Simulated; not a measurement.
# Th3Sb4: field gradients as cell or settings change, part 3 of 4

More tests of how the quadrupolar parameters of Th3Sb4 respond to changes of cell, atoms or settings. The cell is an entry of the Crystallography Open Database (COD). Its positions were relaxed in an earlier run. Planned: a check of algorithm; a check of grid with ecutwfc with width with method; a check of xc_grid; x and y stretched by +4 %.

DFT, r2SCAN, plane-wave PAW, default files, scalar-relativistic, as far as a step names no other.

## Step 4: Settings changed: basis.xc_grid = 2

The COD entry's cell or inner coordinates are ideal or old and differ from later refinements, so a difference from it is no clean test against experiment.

The input, input.yaml:

```yaml
crystal:
  lattice:
    - [-4.686, 4.686, 4.686]
    - [4.686, -4.686, 4.686]
    - [4.686, 4.686, -4.686]
  atoms:
    - { symbol: Th, position: [0.25, 0.625, 0.375] }
    - { symbol: Th, position: [0.375, 0.25, 0.625] }
    - { symbol: Th, position: [0.75, 0.875, 0.125] }
    - { symbol: Th, position: [0.125, 0.75, 0.875] }
    - { symbol: Th, position: [0.625, 0.375, 0.25] }
    - { symbol: Th, position: [0.875, 0.125, 0.75] }
    - { symbol: Sb, position: [0.1586152158, 0.1586152158, 0.1586152158] }
    - { symbol: Sb, position: [0.8413847842, 0.5, 0.0] }
    - { symbol: Sb, position: [0.5, 0.0, 0.3413847842] }
    - { symbol: Sb, position: [0.0, 0.8413847842, 0.5] }
    - { symbol: Sb, position: [0.3413847842, 0.5, 0.0] }
    - { symbol: Sb, position: [0.6586152158, 0.6586152158, 0.6586152158] }
    - { symbol: Sb, position: [0.0, 0.3413847842, 0.5] }
    - { symbol: Sb, position: [0.5, 0.0, 0.8413847842] }
kpoints:
  mp_grid: { grid: [3, 3, 3] }
scf:
  occupations: { method: fermi_dirac, width: 0.02 }
hamiltonian:
  xc: r2scan
  pseudopotentials: { kind: paw }
output:
  forces: true
  stress: true
  populations: true
  efg: { quadrupole_moments_barn: { Sb: -0.543 }, contact_densities: true }
basis:
  xc_grid: 2
```

Launch:

```console
dft run input.yaml --threads 1 --pin off --max-ram 3072MiB --backend cpu --events-out ev --progress --plain --runs-dir out
```

Standard output:

```text
Warning: RAYON_NUM_THREADS=1 ignored (pool sized by the plan → 1); use --threads N
Th: projections on atomic orbitals take those of the free atom [Xe 4f14 5d10] 5f0 6s2 6p6 6d2 7s2, of charge +0.00 (hamiltonian.pseudopotentials.projection_atoms); the dataset's partial waves leave at most 9.8e-5 of an orbital's norm unspanned inside its sphere
Sb, Th: output.efg is read without spin–orbit coupling, which moves field gradients at and beside such atoms by some per cent and up to a factor of two; PAW files take it under magnetization.noncollinear and magnetization.spin_orbit
Engine: dft, aarch64-unknown-linux-gnu
Pseudopotentials: kind: paw
Pseudopotential: Th, paw, valence charge 12, recommended cutoff 500 eV (meta_gga), Th.paw
Pseudopotential: Sb, paw, valence charge 15, recommended cutoff 500 eV (meta_gga), Sb.paw
Functional definition: r2SCAN
  parameter k0 = 0.174
  parameter k1 = 0.065
  parameter a1 = 4.9479
  exchange = r2scan_x(k0 = k0, k1 = k1, a1 = a1)
  correlation = r2scan_c
Crystal: 14 atoms, lattice volume = 411.592 Å³
Basis set: ecut = 500 eV, 10425 PW (Γ), exchange–correlation on 120×120×120 points (8 copies of the dense FFT grid, shifted against one another)
Bands: 116, of which v1, the nominal top of the filled ones, is band 96 counted from 1 (95 counted from 0)
Symmetry: 24 space group operations
Space group: I-43d (ITA 220), of the structure as read, at distance tolerance 7.4e-5 Å
k-points: 4 of 27 (time reversal used)
Non-local potential: Th, projectors of the file, l = 0: 3, l = 1: 2, l = 2: 2, l = 3: 3
Non-local potential: Sb, projectors of the file, l = 0: 2, l = 1: 2, l = 2: 2, l = 3: 2
PAW form: soft (Blöchl's): semilocal exchange-correlation on the pseudo side does not see the compensation charge
PAW frozen core: Th, regenerated for the run's functional (the file was generated under x = pbe(κ = 0.804, μ = 0.2195149727645171), c = pbe(β = 0.06672455060314922))
PAW frozen core: Sb, regenerated for the run's functional (the file was generated under x = pbe(κ = 0.804, μ = 0.2195149727645171), c = pbe(β = 0.06672455060314922))
PAW one-centre angular grid: Th, 974 points (default); XC on 160 Gauss nodes
PAW one-centre angular grid: Sb, 590 points (default); XC on 160 Gauss nodes
Initial density: superposition of atomic densities (neutral atoms: chi_scale 0, normalization atom), corrected by the library's trained network
Initial wavefunctions: pseudopotential atomic-orbital guess
Functional: x = r2scan, c = r2scan; τ floored in thin density (d = 2e-4 eV/Å³)
SCF iter   1: F=—  HF=-131475.411303 eV  |F-HF|=—  |Δ(HF+E_count)|=         —  Δρ=1.09e-2  dr2=8.63e-1  dr2_τ=5.88e-2  ethr=1.77e-3  ⟨swp⟩=7.5  Hψ=1914  notcnv=0  defer=12
preconditioner: auto → Resta (q_TF=auto, 2.403 Å⁻¹)  ε∞=7.0  [insulator: Δε(μ)=0.196 eV  Ē_g=5.956 eV  σ=0.020 eV  W_gap=0.98  n_scr=86 (ndim 8)  ℏωp=14.6 eV  f_vac=0.000  D(μ)=0.33/eV (n_scr^D=0)  ε∞_Penn≈7.0]
SCF iter   2: F=—  HF=-131475.768903 eV  |F-HF|=—  |Δ(HF+E_count)|=   3.58e-1  Δρ=5.83e-3  dr2=1.88e-1  dr2_τ=9.22e-3  ethr=4.50e-4  ⟨swp⟩=4.0  Hψ=798  notcnv=0  defer=58
SCF iter   3: F=—  HF=-131475.785248 eV  |F-HF|=—  |Δ(HF+E_count)|=   1.63e-2  Δρ=1.68e-3  dr2=7.55e-3  dr2_τ=4.79e-4  ethr=9.77e-5  ⟨swp⟩=4.2  Hψ=649  notcnv=0  defer=58
SCF iter   4: F=—  HF=-131475.791742 eV  |F-HF|=—  |Δ(HF+E_count)|=   6.49e-3  Δρ=5.06e-4  dr2=9.13e-4  dr2_τ=3.47e-5  ethr=3.93e-6  ⟨swp⟩=2.0  Hψ=812  notcnv=0  defer=58
SCF iter   5: F=—  HF=-131475.792523 eV  |F-HF|=—  |Δ(HF+E_count)|=   7.81e-4  Δρ=1.40e-4  dr2=1.10e-4  dr2_τ=1.90e-6  ethr=4.75e-7  ⟨swp⟩=2.0  Hψ=606  notcnv=0  defer=58
SCF iter   6: F=—  HF=-131475.792620 eV  |F-HF|=—  |Δ(HF+E_count)|=   9.68e-5  Δρ=3.68e-5  dr2=3.20e-6  dr2_τ=6.70e-8  ethr=5.71e-8  ⟨swp⟩=2.0  Hψ=606  notcnv=0  defer=58
SCF iter   7: F=—  HF=-131475.792181 eV  |F-HF|=—  |Δ(HF+E_count)|=   4.39e-4  Δρ=8.21e-6  dr2=3.52e-7  dr2_τ=5.89e-9  ethr=1.67e-9  ⟨swp⟩=2.0  Hψ=666  notcnv=0  defer=58
SCF iter   8: F=-131475.792181 eV  HF=-131475.792181 eV  |F-HF|=1.04e-8  |Δ(HF+E_count)|=   3.44e-7  Δρ=1.62e-6  dr2=1.03e-8  dr2_τ=3.91e-10  ethr=5.21e-11  ⟨swp⟩=22.0  Hψ=2895  notcnv=0
SCF 1 converged in 8 iterations: F = -131475.792181 eV  dr2 = 1.03e-8
SCF converged after 8 iterations
Free energy (F): -131475.792181 eV
Harris-Foulkes:  -131475.792181 eV  (|F-HF|=1.04e-8)
Internal energy: -131475.791989 eV  (E = F + TS)
E sigma→0 (E₀):  -131475.792085 eV
Entropy (-TS):   -0.000192 eV (-0.014 meV/atom)
Fermi energy:    13.288473 eV
--- Per-component energies (eV) ---
  E_band       = -1184.805207
  E_kinetic    = 3015.372512
  E_local      = -14381.227805  (includes V_loc(G=0)·N_el)
  E_nonlocal   = 3855.015178
  E_hartree    = 6275.097110
  E_xc         = -3261.777191
  E_vxc        = -2000.081530  (∫ρ·V_xc dr)
  E_paw        = -109281.205820  (= ΣΔE_a)
  E_vpaw       = -4336.802004  (= ΣTr[D̂ρ^β])
  E_aug_tail   = -0.000006  (compensation charges beyond the density's cutoff)
  E_vtau       = 112.722724  (kinetic-family band-sum trace: ∫τ·v_τ [+ j·A + Jᵃ·Aᵃ] dr)
  E_ewald      = -17702.001058
  E_core_change = 4.935091  (= ΣΔE_core)
  E_smearing   = -0.000192  (= −TS)
  E_closure    = 0.000000  (closes the sum)
  Σ components = -131475.792181   (vs F -131475.792181, Δ=0.00e0)
--- Forces (eV/Å), atoms counted from 1 ---
  atom   1  Th     0.00000000     0.00000000    -0.00000000
  atom   2  Th    -0.00000000    -0.00000000     0.00000000
  atom   3  Th     0.00000000    -0.00000000     0.00000000
  atom   4  Th    -0.00000000     0.00000000     0.00000000
  atom   5  Th     0.00000000    -0.00000000    -0.00000000
  atom   6  Th    -0.00000000     0.00000000     0.00000000
  atom   7  Sb     0.00489745     0.00489745     0.00489745
  atom   8  Sb     0.00489745    -0.00489745    -0.00489745
  atom   9  Sb    -0.00489745    -0.00489745     0.00489745
  atom  10  Sb    -0.00489745     0.00489745    -0.00489745
  atom  11  Sb     0.00489745    -0.00489745    -0.00489745
  atom  12  Sb     0.00489745     0.00489745     0.00489745
  atom  13  Sb    -0.00489745     0.00489745    -0.00489745
  atom  14  Sb    -0.00489745    -0.00489745     0.00489745
  max |Σ_I F_I| component: 2.69e-17 eV/Å
--- Stress (GPa, compression-positive) ---
        2.546454       0.000000       0.000000
        0.000000       2.546454       0.000000
        0.000000       0.000000       2.546454
  P = ⅓ Tr σ = 2.5465 GPa (25.465 kbar)
--- PAW observables at the nuclei: V_zz in 10²¹ V/m², potentials from the cell's mean, atoms counted from 1 ---
  atom   1  Th V_zz =    +1.922800   η = 0.0000   by run symmetry: allowed
            electrostatic potential = -20417.471045 V   contact ρ = 31061837.261734 e/Å³
  atom   2  Th V_zz =    +1.922800   η = 0.0000   by run symmetry: allowed
            electrostatic potential = -20417.471045 V   contact ρ = 31061837.261734 e/Å³
  atom   3  Th V_zz =    +1.922800   η = 0.0000   by run symmetry: allowed
            electrostatic potential = -20417.471045 V   contact ρ = 31061837.261734 e/Å³
  atom   4  Th V_zz =    +1.922800   η = 0.0000   by run symmetry: allowed
            electrostatic potential = -20417.471045 V   contact ρ = 31061837.261734 e/Å³
  atom   5  Th V_zz =    +1.922800   η = 0.0000   by run symmetry: allowed
            electrostatic potential = -20417.471045 V   contact ρ = 31061837.261734 e/Å³
  atom   6  Th V_zz =    +1.922800   η = 0.0000   by run symmetry: allowed
            electrostatic potential = -20417.471045 V   contact ρ = 31061837.261734 e/Å³
  atom   7  Sb V_zz =    -3.138110   η = 0.0000   by run symmetry: allowed   C_q = +41.2024 MHz
            electrostatic potential = -8415.968881 V   contact ρ = 1349212.075402 e/Å³
  atom   8  Sb V_zz =    -3.138110   η = 0.0000   by run symmetry: allowed   C_q = +41.2024 MHz
            electrostatic potential = -8415.968881 V   contact ρ = 1349212.075402 e/Å³
  atom   9  Sb V_zz =    -3.138110   η = 0.0000   by run symmetry: allowed   C_q = +41.2024 MHz
            electrostatic potential = -8415.968881 V   contact ρ = 1349212.075402 e/Å³
  atom  10  Sb V_zz =    -3.138110   η = 0.0000   by run symmetry: allowed   C_q = +41.2024 MHz
            electrostatic potential = -8415.968881 V   contact ρ = 1349212.075402 e/Å³
  atom  11  Sb V_zz =    -3.138110   η = 0.0000   by run symmetry: allowed   C_q = +41.2024 MHz
            electrostatic potential = -8415.968881 V   contact ρ = 1349212.075402 e/Å³
  atom  12  Sb V_zz =    -3.138110   η = 0.0000   by run symmetry: allowed   C_q = +41.2024 MHz
            electrostatic potential = -8415.968881 V   contact ρ = 1349212.075402 e/Å³
  atom  13  Sb V_zz =    -3.138110   η = 0.0000   by run symmetry: allowed   C_q = +41.2024 MHz
            electrostatic potential = -8415.968881 V   contact ρ = 1349212.075402 e/Å³
  atom  14  Sb V_zz =    -3.138110   η = 0.0000   by run symmetry: allowed   C_q = +41.2024 MHz
            electrostatic potential = -8415.968881 V   contact ρ = 1349212.075402 e/Å³
--- Band table (eV) ---
  k-point 0: bands = ["-27.6975", "-27.6836", "-27.6836", "-27.6836", "-27.6781", "-27.6781", "-15.6844", "-15.6844", "-15.6844", "-15.6823", "-15.6823", "-15.6823", "-15.6734", "-15.6734", "-15.6721", "-15.6721", "-15.6697", "-15.6697", "-15.6697", "-15.6665", "-15.6665", "-15.6665", "-15.6606", "-15.6606", "-15.6576", "-15.6576", "-15.6498", "-15.6498", "-15.6498", "-15.6457", "-15.6457", "-15.6457", "-15.6422", "-15.6337", "-15.6337", "-15.6337", "-15.6311", "-15.6287", "-15.6287", "-15.6287", "-15.6244", "-15.6244", "-15.6244", "-15.6205", "-15.6205", "-15.6205", "-5.5292", "-5.5292", "-5.5292", "-5.4687", "-5.4687", "-5.4687", "-5.4617", "-5.2597", "-5.2597", "-5.2597", "-5.2103", "-5.2103", "-5.1510", "-5.1510", "-5.1510", "-5.1203", "-5.1203", "-5.1203", "2.1654", "3.4055", "4.5084", "4.5084", "4.5084", "4.5254", "4.5254", "4.5254", "8.7752", "8.7752", "8.7752", "8.8969", "8.8969", "9.4303", "9.4303", "10.1673", "10.8127", "10.8127", "10.8127", "11.2353", "11.6638", "11.6638", "11.6638", "12.1622", "12.1622", "12.1622", "12.5005", "12.5005", "12.5005", "12.9355", "12.9355", "12.9355", "13.3977", "13.3977", "14.0198", "14.0198", "14.0198", "14.7163", "14.7537", "14.7537", "14.7537", "15.1850", "15.1850", "15.1850", "15.2428", "15.2428", "15.2428", "15.2930", "15.2930", "15.3817", "15.3817", "15.4375"]
  k-point 1: bands = ["-27.6934", "-27.6861", "-27.6838", "-27.6837", "-27.6790", "-27.6786", "-15.6832", "-15.6830", "-15.6826", "-15.6815", "-15.6815", "-15.6801", "-15.6763", "-15.6755", "-15.6731", "-15.6730", "-15.6708", "-15.6693", "-15.6693", "-15.6683", "-15.6667", "-15.6657", "-15.6587", "-15.6586", "-15.6577", "-15.6567", "-15.6530", "-15.6526", "-15.6506", "-15.6489", "-15.6452", "-15.6440", "-15.6410", "-15.6357", "-15.6327", "-15.6322", "-15.6304", "-15.6274", "-15.6269", "-15.6258", "-15.6255", "-15.6251", "-15.6239", "-15.6229", "-15.6216", "-15.6212", "-5.5518", "-5.5493", "-5.4857", "-5.4847", "-5.4240", "-5.3825", "-5.3389", "-5.3364", "-5.2860", "-5.2820", "-5.2572", "-5.1903", "-5.1873", "-5.1770", "-5.1630", "-5.1352", "-5.1296", "-5.1278", "2.6895", "3.5092", "3.9394", "4.1370", "4.4087", "4.4114", "4.4798", "4.5204", "8.6064", "8.8148", "9.3781", "9.5280", "9.6131", "9.9113", "10.0607", "10.2643", "10.4638", "10.5208", "10.6069", "11.1664", "11.2542", "11.4872", "11.5173", "11.6340", "11.8555", "11.9596", "12.0493", "12.1788", "12.3631", "12.4207", "12.6706", "13.1369", "13.8741", "14.0739", "14.1576", "14.2709", "14.3226", "14.6516", "14.6868", "14.8563", "14.8834", "14.9277", "15.0524", "15.2239", "15.2513", "15.2781", "15.2958", "15.3863", "15.3917", "15.4057", "15.4493", "15.4557"]
  k-point 2: bands = ["-27.6879", "-27.6879", "-27.6872", "-27.6838", "-27.6789", "-27.6789", "-15.6833", "-15.6833", "-15.6796", "-15.6796", "-15.6790", "-15.6787", "-15.6773", "-15.6773", "-15.6753", "-15.6753", "-15.6721", "-15.6708", "-15.6681", "-15.6681", "-15.6661", "-15.6661", "-15.6572", "-15.6572", "-15.6563", "-15.6554", "-15.6550", "-15.6550", "-15.6514", "-15.6514", "-15.6443", "-15.6418", "-15.6399", "-15.6399", "-15.6315", "-15.6297", "-15.6291", "-15.6291", "-15.6260", "-15.6260", "-15.6246", "-15.6246", "-15.6241", "-15.6233", "-15.6233", "-15.6217", "-5.5618", "-5.4869", "-5.4549", "-5.4549", "-5.4324", "-5.4324", "-5.3361", "-5.3228", "-5.3144", "-5.3144", "-5.2175", "-5.2175", "-5.1782", "-5.1782", "-5.1749", "-5.1736", "-5.1235", "-5.1235", "3.4324", "3.4324", "3.5154", "3.9460", "4.1833", "4.1833", "4.5199", "4.5793", "9.0789", "9.3121", "9.3121", "9.7640", "9.7640", "9.8487", "10.1866", "10.1866", "10.2588", "10.6927", "10.7882", "10.7882", "11.1837", "11.1837", "11.3172", "11.5313", "11.8436", "11.8436", "12.1062", "12.1920", "12.1920", "12.2689", "12.6588", "12.6588", "14.1379", "14.2461", "14.3750", "14.3750", "14.7229", "14.7229", "14.8711", "14.8711", "14.8868", "14.9039", "15.0097", "15.0097", "15.2652", "15.2652", "15.3142", "15.3407", "15.3407", "15.3590", "15.4591", "15.4591"]
  k-point 3: bands = ["-27.6900", "-27.6849", "-27.6840", "-27.6840", "-27.6818", "-27.6800", "-15.6818", "-15.6818", "-15.6816", "-15.6804", "-15.6796", "-15.6796", "-15.6792", "-15.6777", "-15.6750", "-15.6750", "-15.6700", "-15.6687", "-15.6675", "-15.6675", "-15.6673", "-15.6661", "-15.6583", "-15.6576", "-15.6574", "-15.6555", "-15.6552", "-15.6552", "-15.6491", "-15.6461", "-15.6449", "-15.6449", "-15.6425", "-15.6391", "-15.6307", "-15.6307", "-15.6300", "-15.6273", "-15.6256", "-15.6256", "-15.6253", "-15.6242", "-15.6241", "-15.6241", "-15.6229", "-15.6229", "-5.5160", "-5.5095", "-5.5095", "-5.4585", "-5.4116", "-5.3517", "-5.3382", "-5.3382", "-5.2623", "-5.2623", "-5.2594", "-5.2540", "-5.2078", "-5.2078", "-5.1697", "-5.1601", "-5.1601", "-5.1285", "3.0879", "3.6172", "3.8698", "3.8698", "3.8950", "4.1115", "4.8353", "4.8353", "8.6404", "9.1355", "9.4647", "9.5887", "9.5887", "9.9022", "9.9490", "10.0553", "10.0553", "10.3173", "10.3350", "10.6097", "11.1892", "11.6577", "11.6577", "11.7662", "11.7961", "11.8839", "11.8839", "11.9450", "12.7358", "12.7358", "13.1175", "13.1175", "14.2415", "14.3910", "14.4201", "14.4201", "14.6254", "14.7988", "14.8842", "15.0180", "15.0353", "15.0353", "15.1694", "15.1918", "15.1918", "15.2615", "15.2615", "15.2749", "15.3200", "15.4204", "15.4204", "15.4489"]
--- Löwdin populations: 14 sites ---
  site symbol       q [e]
     0     Th     11.8085
     1     Th     11.8085
     2     Th     11.8085
     3     Th     11.8085
     4     Th     11.8085
     5     Th     11.8085
     6     Sb     15.0979
     7     Sb     15.0979
     8     Sb     15.0979
     9     Sb     15.0979
    10     Sb     15.0979
    11     Sb     15.0979
    12     Sb     15.0979
    13     Sb     15.0979
  spilling = 0.001902 (of n_electrons = 192.000000)
```

It took 86 s on 1 thread of an Arm CPU, shared host; peak memory 0.9 GiB.

At the end: gap on the mesh 0.26 eV, largest force 0.008 eV/Å, pressure 2.5 GPa.

Beside the values of step 1 (V_zz in 10²¹ V/m²):

| site | atoms | V_zz, r2SCAN relaxed | V_zz, xc_grid 2 | η, r2SCAN relaxed | η, xc_grid 2 |
| --- | --- | --- | --- | --- | --- |
| Th | 1, 2, 3, … | 1.92 | 1.92 | 0.00 | 0.00 |
| Sb | 7, 8, 9, … | -3.14 | -3.14 | 0.00 | 0.00 |

The sizes of the gradients above 0.15 moved by less than 0.1 % at any site. The free energy stayed within 0.1 meV/atom.

(Continued in part 4 of 4.)
